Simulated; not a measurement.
# C (graphite type): how the settings move a single-point run

How sensitive is a single-point run of C (graphite type) to its settings? A reference run comes first, then one run with altered input.

Computed with an electronic-structure code (reference: DFT, PBE, all-electron LAPW, scalar-relativistic, unless a step's input says otherwise).

## 1. Starting point

It takes space group P6_3/mmc (No. 194, hexagonal). Conventional cell: a = 2.441 Å, b = 2.441 Å, c = 5.896 Å, α = 90.00°, β = 90.00°, γ = 120.00°. C (site symmetry -6m2) has 3 C at 1.41 Å as nearest neighbours.

Coordinates:

```cif
data_structure
_symmetry_space_group_name_H-M 'P 1'
_symmetry_Int_Tables_number 1
_cell_length_a 2.4414
_cell_length_b 2.4414
_cell_length_c 5.8964
_cell_angle_alpha 90.000
_cell_angle_beta 90.000
_cell_angle_gamma 120.000
_cell_volume 30.44
loop_
_atom_site_label
_atom_site_type_symbol
_atom_site_fract_x
_atom_site_fract_y
_atom_site_fract_z
_atom_site_occupancy
C1 C 0.00000 0.00000 0.25000 1
C2 C 0.00000 0.00000 0.75000 1
C3 C 0.33333 0.66667 0.25000 1
C4 C 0.66667 0.33333 0.75000 1
```

## 2. Reference

input.yaml

```yaml
crystal:
  lattice:
    - [2.4413550326, 0.0, 0.0]
    - [-1.2206775163, 2.1142754779, 0.0]
    - [0.0, 0.0, 5.8964449019]
  atoms:
    - { symbol: C, position: [0.0, 0.0, 0.25] }
    - { symbol: C, position: [0.0, 0.0, 0.75] }
    - { symbol: C, position: [0.3333333333, 0.6666666667, 0.25] }
    - { symbol: C, position: [0.6666666667, 0.3333333333, 0.75] }
kpoints:
  mp_grid: { grid: [15, 15, 5] }
scf:
  occupations: { method: fermi_dirac, width: 0.1 }
hamiltonian:
  xc: pbe
  pseudopotentials: { kind: all_electron, lapw: { basis_error: 0.001 } }
output:
  forces: true
  stress: true
  eigenvalues: true
  populations: true
```

Started as:

```bash
$ dft run input.yaml --threads 1 --pin off --max-ram 3072MiB --backend cpu --events-out ev --progress --plain --runs-dir out
```

## 3. Changed: occupations.method tetrahedron_uncorrected, width left out

Changes to input.yaml since step 2:

```diff
@@ -13,3 +13,3 @@
 scf:
-  occupations: { method: fermi_dirac, width: 0.1 }
+  occupations: { method: tetrahedron_uncorrected }
 hamiltonian:
```

**Question.** What will these runs give? Wanted: for each run, ending; energy change; pressure; gap; force.

The runs gave:

| run | ending | energy change | pressure (GPa) | gap (eV) | force (eV/Å) | cycles | time |
| --- | --- | --- | --- | --- | --- | --- | --- |
| reference | converged | 0 | 13.8 | 0.00 | 0.00 | 7 | 22 s |
| 1: occupations.method tetrahedron_uncorrected, width left out | converged | +0.2 meV/atom (σ→0) | 13.8 | 0.00 | 0.00 | 7 | 20 s |

Residual by cycle in the longest SCF loop of each run; runs are numbered as in the table. The quantity is the density residual dr2, in eV.

```csv
cycle,reference,run 1
1,5.04,5.04
2,2.04,2.04
3,0.00676,0.00672
4,0.00439,0.00421
5,2.6e-4,2.7e-4
6,5.4e-6,5.6e-6
7,2.1e-8,2.2e-8
```

**Reading.** Changing the smearing hardly moves the energy: +0.2 meV/atom. The structure is not at rest: the sound run finds 14 GPa, so these are no properties of the relaxed crystal. 

**Sources of the measured values.**

The room-temperature lattice constants, quoted from earlier experiment, are a = 2.462 Å and c = 6.707 Å [6]. X-ray diffraction on SP-1 graphite powder gives a layer spacing of 3.36 Å [8], within 0.01 Å of half that c. A static calculation should be compared with a shorter c: cooling to low temperature removes roughly 0.04 Å, and zero-point motion accounts for a further small expansion. The in-plane constant hardly changes on cooling.

The interlayer energy scatters widely, partly because its definition varies. Thermal desorption of polyaromatic hydrocarbons gives a binding energy of 52 ± 5 meV per carbon atom, which the source identifies with the interlayer cohesive energy; it derives a cleavage energy of 61 ± 5 meV/atom from this [7]. Earlier results quoted there are 43 ± 5 meV/atom from heats of wetting and 35 meV/atom from the radial deformation of multi-wall nanotubes [7]. All these routes are indirect.

Force microscopy at 22 °C in ambient air gives average cohesion energies of 0.328 ± 0.028 J/m² for normal separation and 0.361 ± 0.014 J/m² for shear; the source suggests that friction may slightly raise the shear value [4]. Earlier measurements on micrometre-sized square mesas, quoted there, gave 0.35 and 0.37 ± 0.01 J/m², while one on much smaller circular mesas was about a third lower [4]. Energies of 0.33 to 0.37 J/m² correspond to roughly 54 to 61 meV per surface atom. They belong beside a calculated cleavage energy, not the slightly smaller cost of removing one layer.

Inelastic x-ray scattering on a single crystallite of a natural flake, with a total resolution of 3 meV, places the E2g LO mode at 196.0 meV and the B2g out-of-plane optical mode at 107.6 meV, both near Γ [3]. The out-of-phase layer mode ZO′ lies at 13.6 and 23.3 meV at 0.16 and 0.4 of the way from Γ to M [3]. Extrapolation to Γ falls about 3 meV below the 15.7 meV quoted from neutron scattering, which the source regards as agreement [3]. The two finite-wavevector points make the more direct test of a calculated dispersion.

For the electronic structure, valence-band photoemission from HOPG shows features near 3.0 eV (2p-π), 6.0 eV (2p-σ+π), 8.0 eV (2p-σ) and 10.0 eV (2s-σ) [9]. These suit comparison with a cross-section-weighted density of states, not with band energies at a single k-point. The C 1s binding energy is 284.4 ± 0.05 eV [2]. Room-temperature absorption at the carbon K edge of HOPG has π* and σ* resonances around 285 and 292 eV [5]; the core hole pulls spectral weight to lower energy than in the ground-state density of empty states.

Ellipsometry on HOPG at 23 K and 543.5 nm gives n = 2.645 ± 0.030 and k = 0.964 ± 0.037 [1]. The source lists literature values from 2.15 to 2.73 for n and from 0.57 to 1.94 for k, so k in particular is poorly settled. These are effective isotropic constants, so neither should be equated with a calculated in-plane component.

Sources

[1] "Ellipsometry with polarisation analysis at cryogenic temperatures inside a vacuum chamber" (2013, arXiv:1307.5879)
[2] "Highly Boron-Doped Graphite and Diamond Synthesized From Adamantane and Ortho-Carborane under High Pressure" (2021, arXiv:2108.04709)
[3] "The phonon dispersion of graphite by inelastic x-ray scattering" (2007, arXiv:0705.2418)
[4] "Direct measurements of interfacial adhesion in 2D materials and van der Waals heterostructures in ambient air" (2020, doi:10.1038/s41467-020-19411-7)
[5] "Defect-induced magnetism in graphite through neutron irradiation" (2014, arXiv:1410.1308)
[6] "Defect topology and annihilation by cooperative cascading movement of atoms in highly neutron irradiated graphite" (2020, arXiv:2002.05975)
[7] "The interlayer cohesive energy of graphite from thermal desorption of polyaromatic hydrocarbons" (2003, arXiv:cond-mat/0308451)
[8] "Reversible Fluorination of Graphene: towards a Two-Dimensional Wide Bandgap Semiconductor" (2010, arXiv:1005.0113)
[9] "Chemical Modification of Graphene Oxide by Nitrogenation: An X-ray Absorption and Emission Spectroscopy Study" (2017, doi:10.1038/srep42235)

Of two timed runs behind this (inputs of 4 atoms), the shorter needed 20 s of wall time and the longer 22 s, on one thread of Arm Neoverse V1. The hosts were shared, so the times are rough. The program was a development build.
